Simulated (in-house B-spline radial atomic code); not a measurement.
**Fm⁵⁸⁺: excited configurations**

Wanted: excitation energies of Fm⁵⁸⁺ as differences of total energies (ΔSCF).

The numbers are computed with in-house B-spline radial atomic code version 1 (Dirac-Hartree-Fock, average of configuration, Fermi nucleus, basis-set limit), except any that are marked as measured or tabulated.

### 1 The system

* element: fermium (Z = 100)
* charge: +58
* electrons: 42
* configuration: [Kr] 4d6
* Hamiltonian: Dirac-Coulomb
* nucleus: Fermi, rms radius 5.885 fm

Outer shells as boxes (Hund's rule):

[Kr] 4d6
```
[Kr] core
4d [↑↓][↑ ][↑ ][↑ ][↑ ]
```

The boxes only draw the lowest term's filling; these runs average over all states of the configuration.

The run's settings:

```ini
Z = 100
electrons = 42.0
configuration = [Kr] 4d6
hamiltonian = dirac
method = hf
spin_polarised = False
nucleus = fermi
rms_radius = 5.885171946257791
mass_number = 257
atomic_mass = 257.095105419
speed_of_light = 137.035999084
```

The reference is known from an earlier run: -32253.234199 hartree in all. Up to eight levels, counted from the top:

| orbital | occupation | energy (eV) | <r> (bohr) |
| --- | --- | --- | --- |
| 3p3/2 | 4 | -8578.70 | 0.1388 |
| 3d3/2 | 4 | -7946.30 | 0.1192 |
| 3d5/2 | 6 | -7672.89 | 0.1247 |
| 4s1/2 | 2 | -4770.93 | 0.2608 |
| 4p1/2 | 2 | -4573.75 | 0.2559 |
| 4p3/2 | 4 | -4107.66 | 0.2845 |
| 4d3/2 | 2.4 | -3823.01 | 0.2718 |
| 4d5/2 | 3.6 | -3733.42 | 0.2795 |

### 2 Run with [Ar] 3d10 4s2 4p5 4d6 8p1

Settings: those of step 1 with these lines changed.

```diff
@@ -2,3 +2,3 @@
 electrons = 42.0
-configuration = [Kr] 4d6
+configuration = [Ar] 3d10 4s2 4p5 4d6 8p1
 hamiltonian = dirac
```

Main fields of the result record, rounded:

```text
{
  "status": "converged",
  "scf [iteration, energy, orbital gradient]": [
    [1, -31953.271333, 16.6],
    [2, -32124.9193918, 1.79],
    [3, -32127.8185811, 0.768],
    [4, -32128.3550899, 0.329],
    [5, -32128.4737063, 0.0474],
    [6, -32128.4762016, 0.000492],
    [7, -32128.4762017, 4.49e-06],
    [8, -32128.4762017, 4.38e-08]
  ],
  "energy [hartree]": {"total": -32128.4762017, "kinetic": 42034.0669455, "nuclear": -79754.6190637, "coulomb": 5993.55873393, "exact_exchange": -401.482817452},
  "breit [hartree]": {"gaunt": 55.12734, "retardation": -5.625521, "frequency_dependence": -1.503087},
  "qed [hartree]": {"self_energy": 49.17208, "uehling": -14.07352, "wichmann_kroll": 0.8173483},
  "recoil [hartree]": 0.03926451,
  "total_with_corrections [hartree]": -32044.522307,
  "orbitals [hartree, bohr; first row names the columns]": [
    ["name", "occ", "eps", "<r>"],
    ["1s1/2", 2.0, -5378.7344, 0.012005],
    ["2s1/2", 2.0, -1143.4641, 0.049432],
    ["2p1/2", 2.0, -1109.2784, 0.039541],
    ["2p3/2", 4.0, -893.98487, 0.05086],
    ["3s1/2", 2.0, -385.8558, 0.12795],
    ["3p1/2", 2.0, -370.50369, 0.11963],
    ["3p3/2", 4.0, -318.03616, 0.13882],
    ["3d3/2", 4.0, -294.91592, 0.11909],
    ["3d5/2", 6.0, -284.84402, 0.1246],
    ["4s1/2", 2.0, -177.3033, 0.26002],
    ["4p1/2", 1.6667, -170.29238, 0.25496],
    ["4p3/2", 3.3333, -153.05085, 0.28323],
    ["4d3/2", 2.4, -142.57011, 0.27061],
    ["4d5/2", 3.6, -139.24869, 0.27822],
    ["8p1/2", 0.33333, -32.841336, 1.3327],
    ["8p3/2", 0.66667, -31.362119, 1.3963]
  ],
  "sum_r [bohr^k]": {"-1": 797.8416, "1": 7.595027, "2": 3.569921},
  "energy_minus_base [hartree]": 124.757997,
  "energy_minus_base_with_corrections [hartree]": 124.518878
}
```

It took 1.3 s on 1 thread, shared host.

energy_minus_base is the energy less that of the reference run.

Radial density 4πr²n(r) and radial functions P(r) = rR(r):

| r (bohr) | 4πr²n | 4p3/2 | 4d5/2 | 8p3/2 |
| --- | --- | --- | --- | --- |
| 0.00138 | 52.80 | 0.0172 | 0.0001 | 0.0052 |
| 0.00213 | 82.68 | 0.0371 | 0.0005 | 0.0113 |
| 0.00327 | 118.6 | 0.0776 | 0.0017 | 0.0237 |
| 0.00503 | 151.2 | 0.1579 | 0.0055 | 0.0481 |
| 0.00773 | 163.3 | 0.3047 | 0.0176 | 0.0926 |
| 0.0119 | 149.2 | 0.5429 | 0.0541 | 0.1643 |
| 0.0183 | 143.1 | 0.8416 | 0.1538 | 0.2524 |
| 0.0281 | 180.0 | 1.0138 | 0.3902 | 0.2963 |
| 0.0432 | 190.4 | 0.6549 | 0.8333 | 0.1691 |
| 0.0663 | 155.8 | -0.4728 | 1.3292 | -0.1826 |
| 0.102 | 182.9 | -1.4053 | 1.1791 | -0.3784 |
| 0.157 | 106.1 | -0.2031 | -0.3732 | 0.1644 |
| 0.241 | 73.39 | 2.0144 | -2.0659 | 0.3828 |
| 0.370 | 30.68 | 1.6483 | -1.5782 | -0.5820 |
| 0.569 | 1.271 | 0.2864 | -0.3080 | 0.5626 |
| 0.875 | 0.4753 | 0.0068 | -0.0094 | -0.6176 |
| 1.35 | 0.7528 | 0.0000 | 0.0000 | 0.7769 |
| 2.07 | 0.1828 | 0.0000 | 0.0000 | 0.4625 |
| 3.18 | 9.598e-06 | 0.0000 | 0.0000 | 0.0036 |
| 4.89 | 4.014e-08 | 0.0000 | 0.0000 | 0.0002 |

On the record's full grid the radial density has clear maxima near r = 0.0077, 0.035, 0.10, 0.88, 1.7 bohr.

X-ray form factor of the spherical density:

| sinθ/λ (1/Å) | f (electrons) |
| --- | --- |
| 0 | 42.000 |
| 0.1 | 41.746 |
| 0.2 | 41.084 |
| 0.3 | 40.227 |
| 0.4 | 39.339 |
| 0.6 | 37.465 |
| 0.8 | 35.049 |
| 1 | 32.269 |
| 1.4 | 26.760 |
| 1.8 | 21.978 |
| 2.5 | 16.432 |
| 4 | 10.257 |
| 6 | 5.868 |

### 3 Configuration [Ar] 3d9 4s2 4p6 4d6 6g1

Settings: those of step 2 with these lines changed.

```diff
@@ -2,3 +2,3 @@
 electrons = 42.0
-configuration = [Ar] 3d10 4s2 4p5 4d6 8p1
+configuration = [Ar] 3d9 4s2 4p6 4d6 6g1
 hamiltonian = dirac
```

Results of the run:

```text
{
  "status": "converged",
  "scf [iteration, energy, orbital gradient]": [
    [1, -31842.2387446, 15.0],
    [2, -32014.3196471, 1.56],
    [3, -32016.8931125, 0.678],
    [4, -32017.3772969, 0.293],
    [5, -32017.4873817, 0.04],
    [6, -32017.4893824, 0.000312],
    [7, -32017.4893825, 6.34e-06],
    [8, -32017.4893825, 8.32e-08]
  ],
  "energy [hartree]": {"total": -32017.4893825, "kinetic": 41946.4077985, "nuclear": -79494.8211463, "coulomb": 5926.55405852, "exact_exchange": -395.630093195},
  "breit [hartree]": {"gaunt": 54.9285, "retardation": -5.607268, "frequency_dependence": -1.514029},
  "qed [hartree]": {"self_energy": 49.22563, "uehling": -14.08437, "wichmann_kroll": 0.8180611},
  "recoil [hartree]": 0.03932294,
  "total_with_corrections [hartree]": -31933.683534,
  "orbitals [hartree, bohr; first row names the columns]": [
    ["name", "occ", "eps", "<r>"],
    ["1s1/2", 2.0, -5381.5841, 0.012005],
    ["2s1/2", 2.0, -1146.521, 0.049419],
    ["2p1/2", 2.0, -1112.3526, 0.039529],
    ["2p3/2", 4.0, -897.00681, 0.050831],
    ["3s1/2", 2.0, -387.48438, 0.12764],
    ["3p1/2", 2.0, -372.2374, 0.1192],
    ["3p3/2", 4.0, -319.43899, 0.13823],
    ["3d3/2", 3.6, -296.90214, 0.1185],
    ["3d5/2", 5.4, -286.7398, 0.12396],
    ["4s1/2", 2.0, -177.6914, 0.25912],
    ["4p1/2", 2.0, -170.51064, 0.25406],
    ["4p3/2", 4.0, -153.09048, 0.28233],
    ["4d3/2", 2.4, -142.77308, 0.26936],
    ["4d5/2", 3.6, -139.40698, 0.27704],
    ["6g7/2", 0.44444, -49.953611, 0.71106],
    ["6g9/2", 0.55556, -49.846173, 0.71336]
  ],
  "sum_r [bohr^k]": {"-1": 795.2438, "1": 7.059641, "2": 2.088095},
  "energy_minus_base [hartree]": 235.744816,
  "energy_minus_base_with_corrections [hartree]": 235.357651
}
```

Run time: 0.79 s. Hardware: 1 thread, shared host.

### 4 [Ar] 3d9 4s2 4p6 4d6 7d1

Settings: those of step 3 with these lines changed.

```diff
@@ -2,3 +2,3 @@
 electrons = 42.0
-configuration = [Ar] 3d9 4s2 4p6 4d6 6g1
+configuration = [Ar] 3d9 4s2 4p6 4d6 7d1
 hamiltonian = dirac
```

Results of the run:

```text
{
  "status": "converged",
  "scf [iteration, energy, orbital gradient]": [
    [1, -31832.8533053, 15.0],
    [2, -32004.5576888, 1.56],
    [3, -32007.0541452, 0.676],
    [4, -32007.5258602, 0.293],
    [5, -32007.6336727, 0.0396],
    [6, -32007.6355868, 0.000311],
    [7, -32007.6355869, 5.99e-06],
    [8, -32007.6355869, 8.81e-08]
  ],
  "energy [hartree]": {"total": -32007.6355869, "kinetic": 41937.3327251, "nuclear": -79457.6314058, "coulomb": 5908.26713492, "exact_exchange": -395.604041123},
  "breit [hartree]": {"gaunt": 54.95001, "retardation": -5.611362, "frequency_dependence": -1.514175},
  "qed [hartree]": {"self_energy": 49.22609, "uehling": -14.08426, "wichmann_kroll": 0.8180549},
  "recoil [hartree]": 0.03926199,
  "total_with_corrections [hartree]": -31923.8119718,
  "orbitals [hartree, bohr; first row names the columns]": [
    ["name", "occ", "eps", "<r>"],
    ["1s1/2", 2.0, -5381.9548, 0.012005],
    ["2s1/2", 2.0, -1146.9156, 0.04942],
    ["2p1/2", 2.0, -1112.7397, 0.03953],
    ["2p3/2", 4.0, -897.4038, 0.050833],
    ["3s1/2", 2.0, -387.94804, 0.12765],
    ["3p1/2", 2.0, -372.69472, 0.11922],
    ["3p3/2", 4.0, -319.90804, 0.13824],
    ["3d3/2", 3.6, -297.35833, 0.11852],
    ["3d5/2", 5.4, -287.19987, 0.12397],
    ["4s1/2", 2.0, -178.16432, 0.25907],
    ["4p1/2", 2.0, -170.98338, 0.25401],
    ["4p3/2", 4.0, -153.55259, 0.28225],
    ["4d3/2", 2.4, -143.23858, 0.26927],
    ["4d5/2", 3.6, -139.87008, 0.27693],
    ["7d3/2", 0.4, -40.326834, 1.0493],
    ["7d5/2", 0.6, -39.84786, 1.0625]
  ],
  "sum_r [bohr^k]": {"-1": 794.8719, "1": 7.403653, "2": 2.768534},
  "energy_minus_base [hartree]": 245.598612,
  "energy_minus_base_with_corrections [hartree]": 245.229214
}
```

Run time: 0.64 s. Hardware: 1 thread, shared host.

### 5 Configuration [Ar] 3d10 4s2 4p5 4d6 7g1

Settings: those of step 4 with these lines changed.

```diff
@@ -2,3 +2,3 @@
 electrons = 42.0
-configuration = [Ar] 3d9 4s2 4p6 4d6 7d1
+configuration = [Ar] 3d10 4s2 4p5 4d6 7g1
 hamiltonian = dirac
```

Results of the run:

```text
{
  "status": "converged",
  "scf [iteration, energy, orbital gradient]": [
    [1, -31957.7250304, 16.6],
    [2, -32129.5743912, 1.79],
    [3, -32132.4629706, 0.768],
    [4, -32132.9978545, 0.33],
    [5, -32133.1162659, 0.0473],
    [6, -32133.1187399, 0.000497],
    [7, -32133.11874, 4.59e-06],
    [8, -32133.11874, 5.71e-08]
  ],
  "energy [hartree]": {"total": -32133.11874, "kinetic": 42036.2803829, "nuclear": -79772.543274, "coulomb": 6004.59803974, "exact_exchange": -401.453888763},
  "breit [hartree]": {"gaunt": 55.10175, "retardation": -5.621408, "frequency_dependence": -1.501874},
  "qed [hartree]": {"self_energy": 49.16842, "uehling": -14.0731, "wichmann_kroll": 0.8173157},
  "recoil [hartree]": 0.03929954,
  "total_with_corrections [hartree]": -32049.1883362,
  "orbitals [hartree, bohr; first row names the columns]": [
    ["name", "occ", "eps", "<r>"],
    ["1s1/2", 2.0, -5378.5403, 0.012005],
    ["2s1/2", 2.0, -1143.2251, 0.049431],
    ["2p1/2", 2.0, -1109.0474, 0.039541],
    ["2p3/2", 4.0, -893.743, 0.050859],
    ["3s1/2", 2.0, -385.57095, 0.12795],
    ["3p1/2", 2.0, -370.22142, 0.11963],
    ["3p3/2", 4.0, -317.74791, 0.13881],
    ["3d3/2", 4.0, -294.63601, 0.11908],
    ["3d5/2", 6.0, -284.56194, 0.12459],
    ["4s1/2", 2.0, -177.0161, 0.26005],
    ["4p1/2", 1.6667, -170.00459, 0.255],
    ["4p3/2", 3.3333, -152.76916, 0.28328],
    ["4d3/2", 2.4, -142.28927, 0.27065],
    ["4d5/2", 3.6, -138.96915, 0.27828],
    ["7g7/2", 0.44444, -36.535691, 1.0377],
    ["7g9/2", 0.55556, -36.467743, 1.0402]
  ],
  "sum_r [bohr^k]": {"-1": 798.0208, "1": 7.259452, "2": 2.68307},
  "energy_minus_base [hartree]": 120.115459,
  "energy_minus_base_with_corrections [hartree]": 119.852849
}
```

Run time: 0.8 s. Hardware: 1 thread, shared host.

### 6 Configuration [Kr] 4d5 5g1

Settings: those of step 5 with these lines changed.

```diff
@@ -2,3 +2,3 @@
 electrons = 42.0
-configuration = [Ar] 3d10 4s2 4p5 4d6 7g1
+configuration = [Kr] 4d5 5g1
 hamiltonian = dirac
```

Results of the run:

```text
{
  "status": "converged",
  "scf [iteration, energy, orbital gradient]": [
    [1, -32010.7994977, 14.8],
    [2, -32183.0340839, 1.78],
    [3, -32185.9237042, 0.766],
    [4, -32186.4590348, 0.329],
    [5, -32186.5777273, 0.0466],
    [6, -32186.5801807, 0.000286],
    [7, -32186.5801808, 7.79e-06],
    [8, -32186.5801808, 8.98e-08]
  ],
  "energy [hartree]": {"total": -32186.5801808, "kinetic": 42112.2837074, "nuclear": -79951.3128107, "coulomb": 6056.58584741, "exact_exchange": -404.136924873},
  "breit [hartree]": {"gaunt": 55.2473, "retardation": -5.640115, "frequency_dependence": -1.513994},
  "qed [hartree]": {"self_energy": 49.2061, "uehling": -14.07841, "wichmann_kroll": 0.8177164},
  "recoil [hartree]": 0.03938445,
  "total_with_corrections [hartree]": -32102.5021993,
  "orbitals [hartree, bohr; first row names the columns]": [
    ["name", "occ", "eps", "<r>"],
    ["1s1/2", 2.0, -5376.9274, 0.012005],
    ["2s1/2", 2.0, -1141.9738, 0.049434],
    ["2p1/2", 2.0, -1107.7583, 0.039541],
    ["2p3/2", 4.0, -892.50726, 0.050858],
    ["3s1/2", 2.0, -384.37566, 0.12794],
    ["3p1/2", 2.0, -369.04915, 0.11952],
    ["3p3/2", 4.0, -316.5651, 0.13865],
    ["3d3/2", 4.0, -293.41463, 0.11908],
    ["3d5/2", 6.0, -283.33811, 0.12459],
    ["4s1/2", 2.0, -176.0372, 0.26021],
    ["4p1/2", 2.0, -168.77614, 0.25528],
    ["4p3/2", 4.0, -151.55549, 0.28377],
    ["4d3/2", 2.0, -141.25234, 0.27093],
    ["4d5/2", 3.0, -137.93801, 0.27863],
    ["5g7/2", 0.44444, -71.908092, 0.43753],
    ["5g9/2", 0.55556, -71.747088, 0.43945]
  ],
  "sum_r [bohr^k]": {"-1": 799.8086, "1": 6.66118, "2": 1.671021},
  "energy_minus_base [hartree]": 66.654018,
  "energy_minus_base_with_corrections [hartree]": 66.538986
}
```

It took 0.7 s on 1 thread, shared host.

### 7 Energies above the reference

| net move | configuration | energy above the reference (eV) | with Breit, QED, recoil (eV) | largest <r> (bohr) |
| --- | --- | --- | --- | --- |
| 4d → 5g | [Kr] 4d5 5g1 | 1813.75 | 1810.62 | 0.439 |
| 4p → 7g | [Ar] 3d10 4s2 4p5 4d6 7g1 | 3268.51 | 3261.36 | 1.04 |
| 4p → 8p | [Ar] 3d10 4s2 4p5 4d6 8p1 | 3394.84 | 3388.33 | 1.40 |
| 3d → 6g | [Ar] 3d9 4s2 4p6 4d6 6g1 | 6414.94 | 6404.41 | 0.713 |
| 3d → 7d | [Ar] 3d9 4s2 4p6 4d6 7d1 | 6683.08 | 6673.03 | 1.06 |

Quantum defects of the promoted electron, δ = n − ζ/√(−2ε) with ζ = 59 and ε its orbital energy in hartree:

| promotion | δ |
| --- | --- |
| 4d → 5g | 0.077 |
| 4p → 7g | 0.094 |
| 4p → 8p | 0.608 |
| 3d → 6g | 0.094 |
| 3d → 7d | 0.407 |

What this shows: The energies run from 1813.75 eV (4d → 5g) to 6683.08 eV (3d → 7d). Koopmans' estimate of the ionisation threshold is 3733.42 eV; 2 configurations exceed it and could autoionise. The defect is largest for 8p (0.61) and least for 5g (0.08): low angular momentum penetrates the core, high angular momentum stays outside it. Two partly filled shells share a symmetry and can mix in the average, which may lower the energy, for: 4p → 8p; 3d → 6g; 3d → 7d. These are averages over configurations, without correlation, not spectroscopic levels.
